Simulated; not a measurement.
# BN: Zr on a B site

What does Zr on a B site do to the electrons of BN (P6_3/mmc host)? The defect is relaxed in a supercell and its densities are compared with the perfect crystal's.

The COD entry's cell or inner coordinates are ideal or old and differ from later refinements, so a difference from it is no clean test against experiment.

Program: an electronic-structure code. Level of theory: DFT PBE, scalar-relativistic, plane waves, PAW. These are calculated values, not measurements.

## 1. The structure to begin with

The structure is hexagonal, space group P6_3/mmc (No. 194). Conventional cell: a = 2.498 Å, b = 2.498 Å, c = 6.636 Å, α = 90.00°, β = 90.00°, γ = 120.00°. Around B (site symmetry -6m2) lie 3 N at 1.44 Å. Around N (site symmetry -6m2) lie 3 B at 1.44 Å.

As a file:

```
B N
1.0
     3.74736   -2.16354   -6.63570
     3.74736   -2.16354    6.63570
    -7.49472   -4.32708    0.00000
B N
24 24
Direct
  0.70833 0.95833 0.83333
  0.20833 0.45833 0.83333
  0.37500 0.62500 0.66667
  0.87500 0.12500 0.66667
  0.04167 0.29167 0.50000
  0.54167 0.79167 0.50000
  0.70833 0.95833 0.33333
  0.20833 0.45833 0.33333
  0.37500 0.62500 0.16667
  0.87500 0.12500 0.16667
  0.04167 0.29167 0.00000
  0.54167 0.79167 0.00000
  0.62500 0.37500 0.83333
  0.12500 0.87500 0.83333
  0.29167 0.04167 0.66667
  0.79167 0.54167 0.66667
  0.95833 0.70833 0.50000
  0.45833 0.20833 0.50000
  0.62500 0.37500 0.33333
  0.12500 0.87500 0.33333
  0.29167 0.04167 0.16667
  0.79167 0.54167 0.16667
  0.95833 0.70833 0.00000
  0.45833 0.20833 0.00000
  0.45833 0.20833 0.83333
  0.95833 0.70833 0.83333
  0.12500 0.87500 0.66667
  0.62500 0.37500 0.66667
  0.79167 0.54167 0.50000
  0.29167 0.04167 0.50000
  0.45833 0.20833 0.33333
  0.95833 0.70833 0.33333
  0.12500 0.87500 0.16667
  0.62500 0.37500 0.16667
  0.79167 0.54167 0.00000
  0.29167 0.04167 0.00000
  0.87500 0.12500 0.83333
  0.37500 0.62500 0.83333
  0.54167 0.79167 0.66667
  0.04167 0.29167 0.66667
  0.20833 0.45833 0.50000
  0.70833 0.95833 0.50000
  0.87500 0.12500 0.33333
  0.37500 0.62500 0.33333
  0.54167 0.79167 0.16667
  0.04167 0.29167 0.16667
  0.20833 0.45833 0.00000
  0.70833 0.95833 0.00000
```

The runs take a perfect supercell of 48 atoms; the defect goes to fractional position (0.708, 0.958, 0.833).

## 2. The perfect supercell

Contents of input.yaml:

```yaml
crystal:
  lattice:
    - [3.74736, -2.163539, -6.6357]
    - [3.74736, -2.163539, 6.6357]
    - [-7.49472, -4.327079, 0.0]
  atoms:
    - { symbol: B, position: [0.708334, 0.958333, 0.833333] }
    - { symbol: B, position: [0.208334, 0.458333, 0.833333] }
    - { symbol: B, position: [0.375, 0.625001, 0.666667] }
    - { symbol: B, position: [0.875, 0.125001, 0.666667] }
    - { symbol: B, position: [0.041667, 0.291667, 0.5] }
    - { symbol: B, position: [0.541667, 0.791667, 0.5] }
    - { symbol: B, position: [0.708334, 0.958333, 0.333333] }
    - { symbol: B, position: [0.208334, 0.458333, 0.333333] }
    - { symbol: B, position: [0.375, 0.625001, 0.166667] }
    - { symbol: B, position: [0.875, 0.125001, 0.166667] }
    - { symbol: B, position: [0.041667, 0.291667, 0.0] }
    - { symbol: B, position: [0.541667, 0.791667, 0.0] }
    - { symbol: B, position: [0.625, 0.374999, 0.833333] }
    - { symbol: B, position: [0.125, 0.874999, 0.833333] }
    - { symbol: B, position: [0.291666, 0.041667, 0.666667] }
    - { symbol: B, position: [0.791666, 0.541667, 0.666667] }
    - { symbol: B, position: [0.958333, 0.708333, 0.5] }
    - { symbol: B, position: [0.458333, 0.208333, 0.5] }
    - { symbol: B, position: [0.625, 0.374999, 0.333333] }
    - { symbol: B, position: [0.125, 0.874999, 0.333333] }
    - { symbol: B, position: [0.291666, 0.041667, 0.166667] }
    - { symbol: B, position: [0.791666, 0.541667, 0.166667] }
    - { symbol: B, position: [0.958333, 0.708333, 0.0] }
    - { symbol: B, position: [0.458333, 0.208333, 0.0] }
    - { symbol: "N", position: [0.458334, 0.208333, 0.833333] }
    - { symbol: "N", position: [0.958334, 0.708333, 0.833333] }
    - { symbol: "N", position: [0.125, 0.875001, 0.666667] }
    - { symbol: "N", position: [0.625, 0.375001, 0.666667] }
    - { symbol: "N", position: [0.791667, 0.541667, 0.5] }
    - { symbol: "N", position: [0.291667, 0.041667, 0.5] }
    - { symbol: "N", position: [0.458334, 0.208333, 0.333333] }
    - { symbol: "N", position: [0.958334, 0.708333, 0.333333] }
    - { symbol: "N", position: [0.125, 0.875001, 0.166667] }
    - { symbol: "N", position: [0.625, 0.375001, 0.166667] }
    - { symbol: "N", position: [0.791667, 0.541667, 0.0] }
    - { symbol: "N", position: [0.291667, 0.041667, 0.0] }
    - { symbol: "N", position: [0.875, 0.124999, 0.833333] }
    - { symbol: "N", position: [0.375, 0.624999, 0.833333] }
    - { symbol: "N", position: [0.541666, 0.791667, 0.666667] }
    - { symbol: "N", position: [0.041666, 0.291667, 0.666667] }
    - { symbol: "N", position: [0.208333, 0.458333, 0.5] }
    - { symbol: "N", position: [0.708333, 0.958333, 0.5] }
    - { symbol: "N", position: [0.875, 0.124999, 0.333333] }
    - { symbol: "N", position: [0.375, 0.624999, 0.333333] }
    - { symbol: "N", position: [0.541666, 0.791667, 0.166667] }
    - { symbol: "N", position: [0.041666, 0.291667, 0.166667] }
    - { symbol: "N", position: [0.208333, 0.458333, 0.0] }
    - { symbol: "N", position: [0.708333, 0.958333, 0.0] }
basis:
  ecutwfc: 420
  fft_grid_basis: typed
kpoints:
  mp_grid: { grid: [2, 2, 2] }
hamiltonian:
  xc: pbe
  pseudopotentials: { kind: paw }
scf:
  occupations: { method: gaussian, width: 0.05 }
output:
  forces: true
  stress: false
  eigenvalues: true
  bader: false
  write_density: true
  volumetric_format: npy
```

Launch:

```bash
$ dft run input.yaml --threads 4 --pin off --max-ram 10240MiB --backend cpu --events-out ev --progress --plain --runs-dir out
```

Output, cut to the lines that bear on the results:

```text
Warning: the atoms were moved onto the symmetric positions of the space group found under crystal.symmetry.tolerance 1.0e-5 (fractional; no operation is sought that the atoms, as they stand in a round, miss by more than twice it, and no atom is moved by as much as it), and the run uses [...]
Warning: RAYON_NUM_THREADS=4 ignored (pool sized by the plan → 4); use --threads N
[...]
Pseudopotentials: kind: paw
Pseudopotential: B, paw, valence charge 3, recommended cutoff 420 eV (normal), B.paw
Pseudopotential: N, paw, valence charge 5, recommended cutoff 420 eV (normal), N.paw
Functional definition: PBE
[...]
Crystal: 48 atoms, lattice volume = 430.395 Å³
Basis set: ecut = 420 eV, 8413 PW (Γ), exchange–correlation on 108×108×120 points (8 copies of the dense FFT grid, shifted against one another)
[...]
SCF iter   1: F=—  HF=-13017.579839 eV  |F-HF|=—  |Δ(HF+E_count)|=         —  Δρ=1.44e-3  dr2=2.78e-3  ethr=1.77e-3  ⟨swp⟩=6.0  Hψ=3246  notcnv=0  defer=85
[...]
SCF iter   6: F=-13017.598964 eV  HF=-13017.598964 eV  |F-HF|=2.36e-8  |Δ(HF+E_count)|=   1.64e-6  Δρ=2.13e-6  dr2=1.02e-8  ethr=5.21e-11  ⟨swp⟩=6.2  Hψ=2408  notcnv=0
[...]
SCF converged after 6 iterations
Free energy (F): -13017.598964 eV
[...]
E sigma→0 (E₀):  -13017.598964 eV
Fermi energy:    6.941050 eV
[...]
--- Forces (eV/Å), atoms counted from 1 ---
  atom   1  B     -0.00021595     0.00012468     0.00000000
  atom   2  B     -0.00021595     0.00012468    -0.00000000
  atom   3  B     -0.00021595     0.00012468    -0.00000000
  atom   4  B     -0.00021595     0.00012468     0.00000000
  atom   5  B     -0.00021595     0.00012468    -0.00000000
  atom   6  B     -0.00021595     0.00012468    -0.00000000
  atom   7  B     -0.00021595     0.00012468    -0.00000000
  atom   8  B     -0.00021595     0.00012468    -0.00000000
[...]
--- Band table (eV; the first three rows and the last of 5) ---
[...]
```

Wall time 5.9 s (4 threads of Arm Neoverse V1, shared host); peak memory 1.6 GiB.

## 3. Relaxing the defect cell

Atoms within 3.2 Å of the site are nudged at random by about 0.03 Å, and the nearest get small starting moments, so that symmetry and spin can break.

input.yaml: that of step 2 with these lines changed.

```diff
@@ -6,8 +6,8 @@
   atoms:
-    - { symbol: B, position: [0.708334, 0.958333, 0.833333] }
+    - { symbol: Zr, position: [0.7074622089, 0.9545551838, 0.8310386633], spin: 0.5 }
     - { symbol: B, position: [0.208334, 0.458333, 0.833333] }
-    - { symbol: B, position: [0.375, 0.625001, 0.666667] }
-    - { symbol: B, position: [0.875, 0.125001, 0.666667] }
+    - { symbol: B, position: [0.3805602441, 0.6288282011, 0.6631596531] }
+    - { symbol: B, position: [0.8824787474, 0.1297134464, 0.6656543062] }
     - { symbol: B, position: [0.041667, 0.291667, 0.5] }
-    - { symbol: B, position: [0.541667, 0.791667, 0.5] }
+    - { symbol: B, position: [0.5450341808, 0.7947885449, 0.5026332529] }
     - { symbol: B, position: [0.708334, 0.958333, 0.333333] }
@@ -15,5 +15,5 @@
     - { symbol: B, position: [0.375, 0.625001, 0.166667] }
-    - { symbol: B, position: [0.875, 0.125001, 0.166667] }
-    - { symbol: B, position: [0.041667, 0.291667, 0.0] }
-    - { symbol: B, position: [0.541667, 0.791667, 0.0] }
+    - { symbol: B, position: [0.8787706579, 0.1298505023, 0.1747150884] }
+    - { symbol: B, position: [0.0386310228, 0.2932436601, -0.0038825828] }
+    - { symbol: B, position: [0.5485296803, 0.7902162042, 0.0020959] }
     - { symbol: B, position: [0.625, 0.374999, 0.833333] }
@@ -42,8 +42,8 @@
     - { symbol: "N", position: [0.291667, 0.041667, 0.0] }
-    - { symbol: "N", position: [0.875, 0.124999, 0.833333] }
-    - { symbol: "N", position: [0.375, 0.624999, 0.833333] }
-    - { symbol: "N", position: [0.541666, 0.791667, 0.666667] }
+    - { symbol: "N", position: [0.8724571703, 0.122517929, 0.8351711652], spin: 0.5 }
+    - { symbol: "N", position: [0.379638081, 0.6267754416, 0.8232888547] }
+    - { symbol: "N", position: [0.5338674099, 0.7902320076, 0.6670595804], spin: 0.5 }
     - { symbol: "N", position: [0.041666, 0.291667, 0.666667] }
     - { symbol: "N", position: [0.208333, 0.458333, 0.5] }
-    - { symbol: "N", position: [0.708333, 0.958333, 0.5] }
+    - { symbol: "N", position: [0.7068663407, 0.953846559, 0.4941723731] }
     - { symbol: "N", position: [0.875, 0.124999, 0.333333] }
@@ -51,5 +51,7 @@
     - { symbol: "N", position: [0.541666, 0.791667, 0.166667] }
-    - { symbol: "N", position: [0.041666, 0.291667, 0.166667] }
+    - { symbol: "N", position: [0.0422867686, 0.2891379233, 0.1636674793] }
     - { symbol: "N", position: [0.208333, 0.458333, 0.0] }
-    - { symbol: "N", position: [0.708333, 0.958333, 0.0] }
+    - { symbol: "N", position: [0.7110786146, 0.959482019, -0.0007595152], spin: 0.5 }
+magnetization:
+  spin_polarized: true
 basis:
@@ -67,5 +69,10 @@
   stress: false
-  eigenvalues: true
+  eigenvalues: false
   bader: false
-  write_density: true
+  write_density: false
   volumetric_format: npy
+  populations: true
+relax:
+  adjacent_minimum: "off"
+  max_steps: 30
+  f_tol: 0.05
```

Launch:

```bash
$ dft run input.yaml --threads 4 --pin off --max-ram 10240MiB --backend cpu --events-out ev --progress --plain --runs-dir out
```

Output:

```text
settings of this run that can trade accuracy for cost: output.eigenvalues: false. Do not mix this run's numbers with those of runs without the same settings; the input reference describes each key
Warning: RAYON_NUM_THREADS=4 ignored (pool sized by the plan → 4); use --threads N
Engine: dft, aarch64-unknown-linux-gnu
[... 1 set-up line as earlier in the session ...]
Pseudopotential: Zr, paw, valence charge 12, recommended cutoff 420 eV (normal), Zr.paw
[... 3 set-up lines as earlier in the session ...]
  parameter kappa = 0.804
  parameter beta = 0.06672455060314922
  exchange = pbe_x(kappa = kappa, mu = beta*pi^2/3)
  correlation = pbe_c(beta = beta)
Crystal: 48 atoms, lattice volume = 430.395 Å³
Basis set: ecut = 420 eV, 8413 PW (Γ), exchange–correlation on 108×108×120 points (8 copies of the dense FFT grid, shifted against one another)
Bands: 150, of which v1, the nominal top of the filled ones, is band 101 counted from 1 (100 counted from 0)
Symmetry: 1 space group operations
Space group: P1 (ITA 1), of the structure as read, at distance tolerance 7.6e-5 Å
Magnetic group: BNS 1.1 (UNI 1), of the structure as read, at distance tolerance 7.6e-5 Å
k-points: 8
Non-local potential: Zr, projectors of the file, l = 0: 3, l = 1: 2, l = 2: 2, l = 3: 2
Non-local potential: B, projectors of the file, l = 0: 2, l = 1: 2, l = 2: 1
Non-local potential: N, projectors of the file, l = 0: 2, l = 1: 2, l = 2: 1
PAW form: soft (Blöchl's): semilocal exchange-correlation on the pseudo side does not see the compensation charge
PAW one-centre angular grid: Zr, 590 points (default); XC on 64 Gauss nodes
PAW one-centre angular grid: B, 110 points (default); XC on 64 Gauss nodes
PAW one-centre angular grid: N, 110 points (default); XC on 64 Gauss nodes
Initial density: superposition of atomic densities (chi_scale 0.1, normalization cell, long waves kept (reshape's long-wave potential 0.21 eV rms))
Starting moments: Σ|m| = 2 μB on 4 of 48 sites
Initial wavefunctions: pseudopotential atomic-orbital guess
Functional: x = pbe(κ = 0.804, μ = 0.2195149727645171), c = pbe(β = 0.06672455060314922)
SCF iter   1: F=—  HF=-16985.155642 eV  |F-HF|=—  |Δ(HF+E_count)|=         —  Δρ=7.85e-2 (↑7.30e-2 ↓7.85e-2)  dr2=1.03e2  dr2_m=3.62e-1  M=0.994 μB ∫|m|=1.120 μB  β_m=0.30  ethr=3.10e-3  ⟨swp⟩=6.3  Hψ=11450  notcnv=0  defer=353
Mixer restart at iter 1: flushing history
preconditioner: auto → Resta (q_TF=auto, 2.403 Å⁻¹)  ε∞=3.3  [insulator: Δε(μ)=0.142 eV  Ē_g=16.417 eV  σ=0.050 eV  W_gap=0.96  n_scr=94 (ndim 8)  ℏωp=24.9 eV  f_vac=0.000  D(μ)=0.43/eV (n_scr^D=0)  ε∞_Penn≈3.3]
spin=Collinear: Resta preconditioning applied to the charge; magnetization (m = ρ↑ − ρ↓) channel mixes plain (no charge-response kernel on spin).
SCF iter   2: F=—  HF=-16993.428836 eV  |F-HF|=—  |Δ(HF+E_count)|=    8.27e0  Δρ=4.89e-2 (↑4.37e-2 ↓4.89e-2)  dr2=4.12e1  dr2_m=2.07e-1  M=1.000 μB ∫|m|=1.069 μB  β_m=0.52  ethr=3.10e-3  ⟨swp⟩=3.0  Hψ=4553  notcnv=0  defer=684
SCF iter   3: F=—  HF=-17012.033977 eV  |F-HF|=—  |Δ(HF+E_count)|=    1.86e1  Δρ=1.31e-2 (↑1.30e-2 ↓1.31e-2)  dr2=3.04e0  dr2_m=6.02e-2  M=0.432 μB ∫|m|=0.470 μB  β_m=0.61  ethr=3.10e-3  ⟨swp⟩=3.6  Hψ=4306  notcnv=0  defer=684
SCF iter   4: F=—  HF=-17012.621541 eV  |F-HF|=—  |Δ(HF+E_count)|=   5.88e-1  Δρ=3.95e-3 (↑3.82e-3 ↓3.95e-3)  dr2=3.03e-1  dr2_m=3.55e-3  M=0.334 μB ∫|m|=0.383 μB  β_m=0.71  ethr=1.51e-3  ⟨swp⟩=2.8  Hψ=3931  notcnv=0  defer=687
SCF iter   5: F=—  HF=-17012.616956 eV  |F-HF|=—  |Δ(HF+E_count)|=   4.59e-3  Δρ=1.66e-3 (↑1.66e-3 ↓1.57e-3)  dr2=4.30e-2  dr2_m=8.89e-4  M=0.186 μB ∫|m|=0.236 μB  β_m=0.79  ethr=1.51e-4  ⟨swp⟩=2.4  Hψ=4256  notcnv=0  defer=689
SCF iter   6: F=—  HF=-17012.662721 eV  |F-HF|=—  |Δ(HF+E_count)|=         —  Δρ=6.43e-4 (↑6.43e-4 ↓5.89e-4)  dr2=6.37e-3  dr2_m=3.76e-4  M=0.109 μB ∫|m|=0.144 μB  β_m=0.79  ethr=2.14e-5  ⟨swp⟩=2.0  Hψ=3743  notcnv=0  defer=689
[... 117 lines left out ...]
    - { symbol: B, position: [0.6306943055202252, 0.38313251730136527, 0.33451701796940736] }
    - { symbol: B, position: [0.13273469559508966, 0.8812323682450502, 0.33573009198017595] }
    - { symbol: B, position: [0.3044353029527388, 0.045534450735875864, 0.1699535147360445] }
    - { symbol: B, position: [0.7987652049311285, 0.5472592331923649, 0.16791369551514934] }
    - { symbol: B, position: [0.9805743197364616, 0.7008019048819509, 0.004251331085193211] }
    - { symbol: B, position: [0.4686563315455158, 0.21293394919266442, 0.0013556064315391747] }
    - { symbol: N, position: [0.4668991148036238, 0.21193159879236412, 0.834740194402118] }
    - { symbol: N, position: [0.9856612277658923, 0.6959022021151013, 0.8355376670899298] }
    - { symbol: N, position: [0.1393024415887722, 0.8733708889858964, 0.6681186598171173] }
    - { symbol: N, position: [0.63351082461864, 0.3773982514088853, 0.6681433139055417] }
    - { symbol: N, position: [0.8008540195851668, 0.5458531635688759, 0.49991597300080487] }
    - { symbol: N, position: [0.2966039628566804, 0.04947588644170221, 0.5016949811038165] }
    - { symbol: N, position: [0.4632715163127656, 0.21721419426121996, 0.3350972628564939] }
    - { symbol: N, position: [0.9649699936762539, 0.714902159380004, 0.33431308157607637] }
    - { symbol: N, position: [0.13792435542380688, 0.8771101542222962, 0.16881666909725732] }
    - { symbol: N, position: [0.6296708780158962, 0.38326290865514423, 0.16760199535066386] }
    - { symbol: N, position: [0.8042361060852551, 0.5419780073583235, 0.0012911975312739354] }
    - { symbol: N, position: [0.3063535273778495, 0.04077861143473785, 0.0019191775499736718] }
    - { symbol: N, position: [0.8649959616876567, 0.1476010258597512, 0.829453817914934] }
    - { symbol: N, position: [0.36741520627612234, 0.6195985738807511, 0.8306658386342204] }
    - { symbol: N, position: [0.530902112917025, 0.7595168252563704, 0.6498258613736233] }
    - { symbol: N, position: [0.026242228628808123, 0.3001648087763329, 0.6631206018326112] }
    - { symbol: N, position: [0.18839856790997475, 0.45788108990053444, 0.4942221097401297] }
    - { symbol: N, position: [0.6936920774516835, 0.9587047758726228, 0.49856301629094785] }
    - { symbol: N, position: [0.8545085187893569, 0.13214583334623237, 0.33440778102732505] }
    - { symbol: N, position: [0.35260592326679474, 0.6269558166680032, 0.3278699605640216] }
    - { symbol: N, position: [0.5242496718179701, 0.7933683026360219, 0.1676462616661464] }
    - { symbol: N, position: [0.022681454546145036, 0.29253532401972626, 0.1621662227738828] }
    - { symbol: N, position: [0.19235885181868353, 0.4683445775349836, -0.0017945001672583505] }
    - { symbol: N, position: [0.7029183790574433, 0.9468942655376861, 0.01237393923143748] }
--- Löwdin populations: 48 sites ---
  site symbol       q [e]    m [muB]
     0     Zr     10.8225    -0.4874
     1      B      2.6129    -0.0020
     2      B      2.6462    -0.0139
     3      B      2.6608    -0.0084
     4      B      2.6180    -0.0024
     5      B      2.6436    -0.0062
     6      B      2.6138    -0.0059
     7      B      2.6156    -0.0109
     8      B      2.6215    -0.0014
     9      B      2.6529    -0.0049
    10      B      2.6709    -0.0100
    11      B      2.6485    -0.0061
    12      B      2.6002    -0.0054
    13      B      2.6820    -0.0260
    14      B      2.5911    -0.0069
    15      B      2.7502    -0.1888
    16      B      2.6121    -0.0088
    17      B      2.6037    -0.0207
    18      B      2.6037    -0.0214
    19      B      2.5980    -0.0080
    20      B      2.6217    -0.0183
    21      B      2.5995    -0.0083
    22      B      2.6937    -0.0577
    23      B      2.5920    -0.0045
    24      N      5.3281     0.0015
    25      N      5.3184     0.0113
    26      N      5.3354    -0.0052
    27      N      5.3288    -0.0138
    28      N      5.3278    -0.0140
    29      N      5.3332     0.0003
    30      N      5.3353    -0.0038
    31      N      5.3336    -0.0000
    32      N      5.3291     0.0007
    33      N      5.3337     0.0003
    34      N      5.3351    -0.0096
    35      N      5.3314     0.0025
    36      N      5.3971     0.0044
    37      N      5.3483     0.0008
    38      N      5.4052    -0.0118
    39      N      5.3392    -0.0002
    40      N      5.3380    -0.0005
    41      N      5.3490    -0.0046
    42      N      5.3387     0.0001
    43      N      5.3385     0.0000
    44      N      5.3387    -0.0005
    45      N      5.3478    -0.0061
    46      N      5.3404     0.0002
    47      N      5.3952     0.0038
  spilling = 0.006859 (of n_electrons = 201.000000)
settings of this run that can trade accuracy for cost: output.eigenvalues: false. Do not mix this run's numbers with those of runs without the same settings; the input reference describes each key
```

It took 8.3 min on 4 threads of Arm Neoverse V1, shared host; peak memory 2.1 GiB.

```csv
step,energy from step 1 (eV),largest force component (eV/Å)
1,0.000,39.989
2,-17.100,16.603
3,-22.858,2.857
4,-23.946,3.924
5,-24.978,4.562
6,-26.277,3.967
7,-27.441,1.565
8,-27.917,1.009
9,-28.005,0.453
10,-28.030,0.205
11,-28.045,0.208
12,-28.058,0.095
13,-28.059,0.247
14,-28.068,0.101
15,-28.066,0.205
16,-28.072,0.033
17,-28.073,0.042
```

(Part 1 of 4 ends here.)
